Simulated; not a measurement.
# CH6O3Sn (singlet): geometry optimisation

Where does this start of CH6O3Sn (singlet) end when it is relaxed?

Computed with an electronic-structure code, Gaussian basis. Level: RKS PBE0/def2-SVP.

**1. The system as given**

11 atoms, charge 0, spin multiplicity 1.

Atoms are counted from 1 here; the program's logs count them from 0.

Bond lengths: C1–O2 1.335 Å, C1–H6 1.136 Å, C1–H7 1.123 Å, C1–H8 1.167 Å, O2–Sn3 1.990 Å, Sn3–O4 1.882 Å, Sn3–O5 1.972 Å, Sn3–H9 1.763 Å, O4–H10 0.959 Å, O5–H11 1.007 Å. Angles: O2–C1–H6 114.1°, O2–C1–H7 113.9°, O2–C1–H8 109.8°, H6–C1–H7 109.0°, H6–C1–H8 104.6°, H7–C1–H8 104.6°, C1–O2–Sn3 106.4°, O2–Sn3–O4 110.7°, O2–Sn3–O5 109.4°, O2–Sn3–H9 108.8°, O4–Sn3–O5 111.3°, O4–Sn3–H9 109.9°, O5–Sn3–H9 106.5°, Sn3–O4–H10 109.3°, Sn3–O5–H11 105.6°.

The start is a generated structure. Sticks and bond lists go by distance. No spin-orbit coupling is included. Elements past krypton take def2 core potentials.

**2. Relaxation**

Input file in.yaml:

```yaml
crystal:
  periodic: [false, false, false]
  atoms:
    - {symbol: C, position_ang: [0.008700, 1.432500, -0.691300]}
    - {symbol: O, position_ang: [1.008000, 0.552900, -0.795400]}
    - {symbol: Sn, position_ang: [0.501100, -1.009500, 0.327400]}
    - {symbol: O, position_ang: [-1.110400, -1.769800, -0.278700]}
    - {symbol: O, position_ang: [0.364300, -0.445100, 2.212400]}
    - {symbol: H, position_ang: [-0.987000, 1.052300, -1.084500]}
    - {symbol: H, position_ang: [-0.138200, 1.833500, 0.347100]}
    - {symbol: H, position_ang: [0.241300, 2.374600, -1.339900]}
    - {symbol: H, position_ang: [1.794700, -2.205700, 0.255900]}
    - {symbol: H, position_ang: [-1.077700, -1.863200, -1.232700]}
    - {symbol: H, position_ang: [-0.539400, -0.009600, 2.300300]}
basis:
  gaussian: {orbitals: def2-SVP}
hamiltonian: {xc: pbe0}
relax: {f_tol: 0.01, max_steps: 150}
```

Run with:

```bash
$ dft run in.yaml --threads 1 --pin off --events-out ev --progress --plain --max-ram 16896MiB --backend cuda --devices 0, --max-vram 18GiB
```

What it wrote:

```text
Functional definition: PBE0
  name "PBE0"
  cite "Adamo & Barone, J. Chem. Phys. 110, 6158 (1999) doi:10.1063/1.478522"
  cite "Perdew, Burke & Ernzerhof, Phys. Rev. Lett. 77, 3865 (1996) doi:10.1103/PhysRevLett.77.3865"
  parent pbe
  parameter a = 0.25
  parameter kappa = 0.804
  parameter beta = 0.06672455060314922
  exchange = (1 - a)*pbe_x(kappa = kappa, mu = beta*pi^2/3) + a*exact_x
  correlation = pbe_c(beta = beta)
1281 factors; integrals over basis functions are off by at most 3.5e-4 eV
mean field evaluation 1: about -13081.7649 eV, gradient 7.9e1 eV
mean field evaluation 2: about -13060.0190 eV, gradient 1.3e2 eV
mean field evaluation 4: about -13093.4481 eV, gradient 6.3e0 eV
mean field evaluation 8: about -13093.5824 eV, gradient 5.1e-1 eV
mean field evaluation 16: about -13093.5829 eV, gradient 5.5e-5 eV
mean field -13093.58292027 eV, -481.1802971707 hartree, gradient 5.5e-5 eV, S^2 0.000000; 0 other end points of the search recorded, 0 dependent functions left out
the calculation of the forces begins
reference -13093.58295003 eV, -481.1802982644 hartree; 29, 29 occupied and 83, 83 virtual orbitals, 1281 factors
relax step   1: F+E_penalty+E_count = -13093.58292027 eV  Δ(F+E_penalty+E_count) = +0.000e0 eV  max|allowed force component| = 3.893e0 eV/Å  Δτ_max = 0.0000 Å  (27 SCF iters, accepted)
these checks for a lower state are left out or cut short: starts, cluster_reference, orbital_swaps, neighbouring_geometries, increment
1281 factors; integrals over basis functions are off by at most 3.7e-4 eV
mean field -13094.06827759 eV, -481.1981337231 hartree, gradient 1.0e-5 eV, S^2 0.000000; 0 other end points of the search recorded, 0 dependent functions left out
the calculation of the forces begins
reference -13094.06830795 eV, -481.1981348390 hartree; 29, 29 occupied and 83, 83 virtual orbitals, 1281 factors
relax step   2: F+E_penalty+E_count = -13094.06827759 eV  Δ(F+E_penalty+E_count) = -4.854e-1 eV  max|allowed force component| = 1.237e0 eV/Å  Δτ_max = 0.1798 Å  (30 SCF iters, accepted)
these checks for a lower state are left out or cut short: starts, cluster_reference, orbital_swaps, neighbouring_geometries, increment
1281 factors; integrals over basis functions are off by at most 3.6e-4 eV
mean field -13094.13524812 eV, -481.2005948447 hartree, gradient 1.6e-5 eV, S^2 0.000000; 0 other end points of the search recorded, 0 dependent functions left out
the calculation of the forces begins
reference -13094.13527868 eV, -481.2005959679 hartree; 29, 29 occupied and 83, 83 virtual orbitals, 1281 factors
relax step   3: F+E_penalty+E_count = -13094.13524812 eV  Δ(F+E_penalty+E_count) = -6.697e-2 eV  max|allowed force component| = 4.768e-1 eV/Å  Δτ_max = 0.1355 Å  (30 SCF iters, accepted)
these checks for a lower state are left out or cut short: starts, cluster_reference, orbital_swaps, neighbouring_geometries, increment
1281 factors; integrals over basis functions are off by at most 3.6e-4 eV
mean field evaluation 32: about -13094.0918 eV, gradient 6.8e-1 eV
mean field -13094.14821634 eV, -481.2010714181 hartree, gradient 1.2e-5 eV, S^2 0.000000; 0 other end points of the search recorded, 0 dependent functions left out
the calculation of the forces begins
reference -13094.14824717 eV, -481.2010725512 hartree; 29, 29 occupied and 83, 83 virtual orbitals, 1281 factors
relax step   4: F+E_penalty+E_count = -13094.14821634 eV  Δ(F+E_penalty+E_count) = -1.297e-2 eV  max|allowed force component| = 4.575e-1 eV/Å  Δτ_max = 0.1712 Å  (35 SCF iters, accepted)
these checks for a lower state are left out or cut short: starts, cluster_reference, orbital_swaps, neighbouring_geometries, increment
1281 factors; integrals over basis functions are off by at most 3.5e-4 eV
mean field -13094.15615699 eV, -481.2013632314 hartree, gradient 1.3e-5 eV, S^2 0.000000; 0 other end points of the search recorded, 0 dependent functions left out
the calculation of the forces begins
reference -13094.15618787 eV, -481.2013643664 hartree; 29, 29 occupied and 83, 83 virtual orbitals, 1281 factors
relax step   5: F+E_penalty+E_count = -13094.15615699 eV  Δ(F+E_penalty+E_count) = -7.941e-3 eV  max|allowed force component| = 7.671e-2 eV/Å  Δτ_max = 0.0864 Å  (30 SCF iters, accepted)
these checks for a lower state are left out or cut short: starts, cluster_reference, orbital_swaps, neighbouring_geometries, increment
1281 factors; integrals over basis functions are off by at most 3.5e-4 eV
mean field -13094.15732042 eV, -481.2014059869 hartree, gradient 1.2e-5 eV, S^2 0.000000; 0 other end points of the search recorded, 0 dependent functions left out
the calculation of the forces begins
reference -13094.15735132 eV, -481.2014071224 hartree; 29, 29 occupied and 83, 83 virtual orbitals, 1281 factors
relax step   6: F+E_penalty+E_count = -13094.15732042 eV  Δ(F+E_penalty+E_count) = -1.163e-3 eV  max|allowed force component| = 9.407e-2 eV/Å  Δτ_max = 0.0227 Å  (32 SCF iters, accepted)
these checks for a lower state are left out or cut short: starts, cluster_reference, orbital_swaps, neighbouring_geometries, increment
1281 factors; integrals over basis functions are off by at most 3.5e-4 eV
mean field -13094.15806214 eV, -481.2014332444 hartree, gradient 1.7e-5 eV, S^2 0.000000; 0 other end points of the search recorded, 0 dependent functions left out
the calculation of the forces begins
reference -13094.15809299 eV, -481.2014343781 hartree; 29, 29 occupied and 83, 83 virtual orbitals, 1281 factors
relax step   7: F+E_penalty+E_count = -13094.15806214 eV  Δ(F+E_penalty+E_count) = -7.417e-4 eV  max|allowed force component| = 5.235e-2 eV/Å  Δτ_max = 0.0759 Å  (29 SCF iters, accepted)
these checks for a lower state are left out or cut short: starts, cluster_reference, orbital_swaps, neighbouring_geometries, increment
1281 factors; integrals over basis functions are off by at most 3.5e-4 eV
mean field evaluation 64: about -13094.1590 eV, gradient 5.2e-4 eV
mean field -13094.15898800 eV, -481.2014672691 hartree, gradient 1.2e-5 eV, S^2 0.000000; 0 other end points of the search recorded, 0 dependent functions left out
the calculation of the forces begins
reference -13094.15901888 eV, -481.2014684040 hartree; 29, 29 occupied and 83, 83 virtual orbitals, 1281 factors
relax step   8: F+E_penalty+E_count = -13094.15898800 eV  Δ(F+E_penalty+E_count) = -9.259e-4 eV  max|allowed force component| = 2.744e-2 eV/Å  Δτ_max = 0.0317 Å  (31 SCF iters, accepted)
these checks for a lower state are left out or cut short: starts, cluster_reference, orbital_swaps, neighbouring_geometries, increment
1281 factors; integrals over basis functions are off by at most 3.5e-4 eV
mean field -13094.15924912 eV, -481.2014768651 hartree, gradient 1.2e-5 eV, S^2 0.000000; 0 other end points of the search recorded, 0 dependent functions left out
the calculation of the forces begins
reference -13094.15927997 eV, -481.2014779990 hartree; 29, 29 occupied and 83, 83 virtual orbitals, 1281 factors
relax step   9: F+E_penalty+E_count = -13094.15924912 eV  Δ(F+E_penalty+E_count) = -2.611e-4 eV  max|allowed force component| = 8.923e-3 eV/Å  Δτ_max = 0.0234 Å  (31 SCF iters, accepted)
these checks for a lower state are left out or cut short: starts, cluster_reference, orbital_swaps, neighbouring_geometries, increment
1281 factors; integrals over basis functions are off by at most 3.4e-4 eV
mean field -13094.15851843 eV, -481.2014500130 hartree, gradient 1.1e-5 eV, S^2 0.000000; 0 other end points of the search recorded, 0 dependent functions left out
the calculation of the forces begins
reference -13094.15854927 eV, -481.2014511463 hartree; 29, 29 occupied and 83, 83 virtual orbitals, 1281 factors
relax step  10: F+E_penalty+E_count = -13094.15851843 eV  Δ(F+E_penalty+E_count) = +7.307e-4 eV  max|allowed force component| = 1.581e-1 eV/Å  Δτ_max = 0.0787 Å  (30 SCF iters, rejected (line search))
these checks for a lower state are left out or cut short: starts, cluster_reference, orbital_swaps, neighbouring_geometries, increment
1281 factors; integrals over basis functions are off by at most 3.5e-4 eV
mean field -13094.15949354 eV, -481.2014858474 hartree, gradient 1.1e-5 eV, S^2 0.000000; 0 other end points of the search recorded, 0 dependent functions left out
the calculation of the forces begins
reference -13094.15952436 eV, -481.2014869803 hartree; 29, 29 occupied and 83, 83 virtual orbitals, 1281 factors
relax step  11: F+E_penalty+E_count = -13094.15949354 eV  Δ(F+E_penalty+E_count) = -2.444e-4 eV  max|allowed force component| = 1.577e-2 eV/Å  Δτ_max = 0.0385 Å  (31 SCF iters, accepted)
these checks for a lower state are left out or cut short: starts, cluster_reference, orbital_swaps, neighbouring_geometries, increment
1281 factors; integrals over basis functions are off by at most 3.4e-4 eV
mean field -13094.15951316 eV, -481.2014865685 hartree, gradient 1.1e-5 eV, S^2 0.000000; 0 other end points of the search recorded, 0 dependent functions left out
the calculation of the forces begins
reference -13094.15954399 eV, -481.2014877014 hartree; 29, 29 occupied and 83, 83 virtual orbitals, 1281 factors
relax step  12: F+E_penalty+E_count = -13094.15951316 eV  Δ(F+E_penalty+E_count) = -1.962e-5 eV  max|allowed force component| = 3.820e-2 eV/Å  Δτ_max = 0.0421 Å  (30 SCF iters, accepted)
these checks for a lower state are left out or cut short: starts, cluster_reference, orbital_swaps, neighbouring_geometries, increment
1281 factors; integrals over basis functions are off by at most 3.4e-4 eV
mean field evaluation 96: about -13094.1592 eV, gradient 3.5e-1 eV
mean field -13094.15961094 eV, -481.2014901621 hartree, gradient 1.8e-5 eV, S^2 0.000000; 0 other end points of the search recorded, 0 dependent functions left out
the calculation of the forces begins
reference -13094.15964177 eV, -481.2014912949 hartree; 29, 29 occupied and 83, 83 virtual orbitals, 1281 factors
relax step  13: F+E_penalty+E_count = -13094.15961094 eV  Δ(F+E_penalty+E_count) = -9.778e-5 eV  max|allowed force component| = 1.738e-2 eV/Å  Δτ_max = 0.0073 Å  (24 SCF iters, accepted)
these checks for a lower state are left out or cut short: starts, cluster_reference, orbital_swaps, neighbouring_geometries, increment
1281 factors; integrals over basis functions are off by at most 3.4e-4 eV
mean field -13094.15963199 eV, -481.2014909355 hartree, gradient 8.4e-6 eV, S^2 0.000000; 0 other end points of the search recorded, 0 dependent functions left out
the calculation of the forces begins
reference -13094.15966282 eV, -481.2014920683 hartree; 29, 29 occupied and 83, 83 virtual orbitals, 1281 factors
relax step  14: F+E_penalty+E_count = -13094.15963199 eV  Δ(F+E_penalty+E_count) = -2.105e-5 eV  max|allowed force component| = 1.013e-2 eV/Å  Δτ_max = 0.0031 Å  (24 SCF iters, accepted)
these checks for a lower state are left out or cut short: starts, cluster_reference, orbital_swaps, neighbouring_geometries, increment
1281 factors; integrals over basis functions are off by at most 3.4e-4 eV
mean field -13094.15964013 eV, -481.2014912347 hartree, gradient 1.5e-5 eV, S^2 0.000000; 0 other end points of the search recorded, 0 dependent functions left out
the calculation of the forces begins
reference -13094.15967096 eV, -481.2014923676 hartree; 29, 29 occupied and 83, 83 virtual orbitals, 1281 factors
relax step  15: F+E_penalty+E_count = -13094.15964013 eV  Δ(F+E_penalty+E_count) = -8.142e-6 eV  max|allowed force component| = 1.019e-3 eV/Å  Δτ_max = 0.0033 Å  (24 SCF iters, accepted)
1281 factors; integrals over basis functions are off by at most 3.4e-4 eV
mean field evaluation 128: about -13094.1596 eV, gradient 2.5e-4 eV
mean field -13094.15964013 eV, -481.2014912347 hartree, gradient 1.5e-5 eV, S^2 0.000000; 1 other end points of the search recorded, 0 dependent functions left out
the calculation of the forces begins
reference -13094.15967096 eV, -481.2014923676 hartree; 29, 29 occupied and 83, 83 virtual orbitals, 1281 factors
Total energy: -13094.15967096 eV, -481.2014923676 hartree
Atom 0 at     0.021667     1.593852    -0.780446 Å, force    -0.000967    -0.000111     0.000400 eV/Å
Atom 1 at     0.790233     0.429821    -0.921486 Å, force     0.000184     0.001004    -0.000372 eV/Å
Atom 2 at     0.596889    -1.081014     0.337884 Å, force    -0.000760     0.000869     0.001019 eV/Å
Atom 3 at    -1.075468    -2.047481    -0.101868 Å, force     0.000083    -0.000314    -0.000556 eV/Å
Atom 4 at     0.261354    -0.371783     2.146900 Å, force     0.000249     0.000158    -0.000073 eV/Å
Atom 5 at    -0.994439     1.482810    -1.206897 Å, force    -0.000024    -0.000040    -0.000355 eV/Å
Atom 6 at    -0.090573     1.912125     0.273186 Å, force     0.000234    -0.000471     0.000354 eV/Å
Atom 7 at     0.518788     2.414760    -1.324504 Å, force     0.000906    -0.000425    -0.000013 eV/Å
Atom 8 at     2.016857    -2.008235     0.268238 Å, force     0.000194    -0.000135    -0.000164 eV/Å
Atom 9 at    -1.302267    -1.963159    -1.035904 Å, force    -0.000376    -0.000463     0.000329 eV/Å
Atom 10 at    -0.677643    -0.418795     2.365497 Å, force     0.000277    -0.000072    -0.000569 eV/Å
Dipole moment:    -0.147551    -0.036589    -0.192792 e Å
```

It took 18 s on 1 × NVIDIA H100 80GB HBM3 with 1 thread of AMD EPYC 7R13 (Zen 3), shared host; peak host memory 0.86 GiB.

Relaxation path:

| step | energy from step 1 (eV) | largest force component (eV/Å) |
| --- | --- | --- |
| 1 | 0.0000 | 3.8927 |
| 2 | -0.4854 | 1.2368 |
| 3 | -0.5523 | 0.4768 |
| 4 | -0.5653 | 0.4575 |
| 5 | -0.5732 | 0.0767 |
| 6 | -0.5744 | 0.0941 |
| 7 | -0.5751 | 0.0524 |
| 8 | -0.5761 | 0.0274 |
| 9 | -0.5763 | 0.0089 |
| 10 | -0.5756 | 0.1581 |
| 11 | -0.5766 | 0.0158 |
| 12 | -0.5766 | 0.0382 |
| 13 | -0.5767 | 0.0174 |
| 14 | -0.5767 | 0.0101 |
| 15 | -0.5767 | 0.0010 |

The force was under the threshold of 0.01 eV/Å already at step 9, but the program went on to step 15.

Distances of close pairs at the start and the end, largest changes first:

| bond | before (Å) | after (Å) | change (Å) |
| --- | --- | --- | --- |
| Sn3–O4 | 1.882 | 1.981 | +0.099 |
| C1–O2 | 1.335 | 1.402 | +0.067 |
| Sn3–H9 | 1.763 | 1.697 | -0.066 |
| C1–H8 | 1.167 | 1.103 | -0.064 |
| O5–H11 | 1.007 | 0.965 | -0.042 |
| C1–H6 | 1.136 | 1.108 | -0.028 |
| C1–H7 | 1.123 | 1.106 | -0.016 |
| O2–Sn3 | 1.990 | 1.976 | -0.013 |

Mulliken charges at the end point, from the report:

| atom | value (e) |
| --- | --- |
| C1 | 0.13 |
| O2 | -0.58 |
| Sn3 | 1.02 |
| O4 | -0.50 |
| O5 | -0.50 |
| H6 | 0.03 |
| H7 | 0.03 |
| H8 | 0.04 |
| H9 | -0.07 |
| H10 | 0.20 |
| H11 | 0.20 |

At the end: Bond lengths: C1–O2 1.402 Å, C1–H6 1.108 Å, C1–H7 1.106 Å, C1–H8 1.103 Å, O2–Sn3 1.976 Å, Sn3–O4 1.981 Å, Sn3–O5 1.972 Å, Sn3–H9 1.697 Å, O4–H10 0.965 Å, O5–H11 0.965 Å. Angles: O2–C1–H6 112.4°, O2–C1–H7 113.0°, O2–C1–H8 108.7°, H6–C1–H7 107.6°, H6–C1–H8 107.3°, H7–C1–H8 107.5°, C1–O2–Sn3 121.1°, O2–Sn3–O4 108.3°, O2–Sn3–O5 109.0°, O2–Sn3–H9 108.0°, O4–Sn3–O5 103.6°, O4–Sn3–H9 115.5°, O5–Sn3–H9 112.1°, Sn3–O4–H10 111.8°, Sn3–O5–H11 110.8°.

**3. Outcome**

| quantity | value |
| --- | --- |
| steps | 15 |
| energy gained | 0.577 eV |
| shift from the start (rms) | 0.290 Å |
| total energy | -13094.1597 eV |
| dipole moment | 1.18 D |

What this shows: The bonds of the start are those of the end. Sn3–O4 went from 1.882 to 1.981 Å. No vibrations were run, so this is a stationary point, not a proven minimum, and this spin need not be the ground state's.
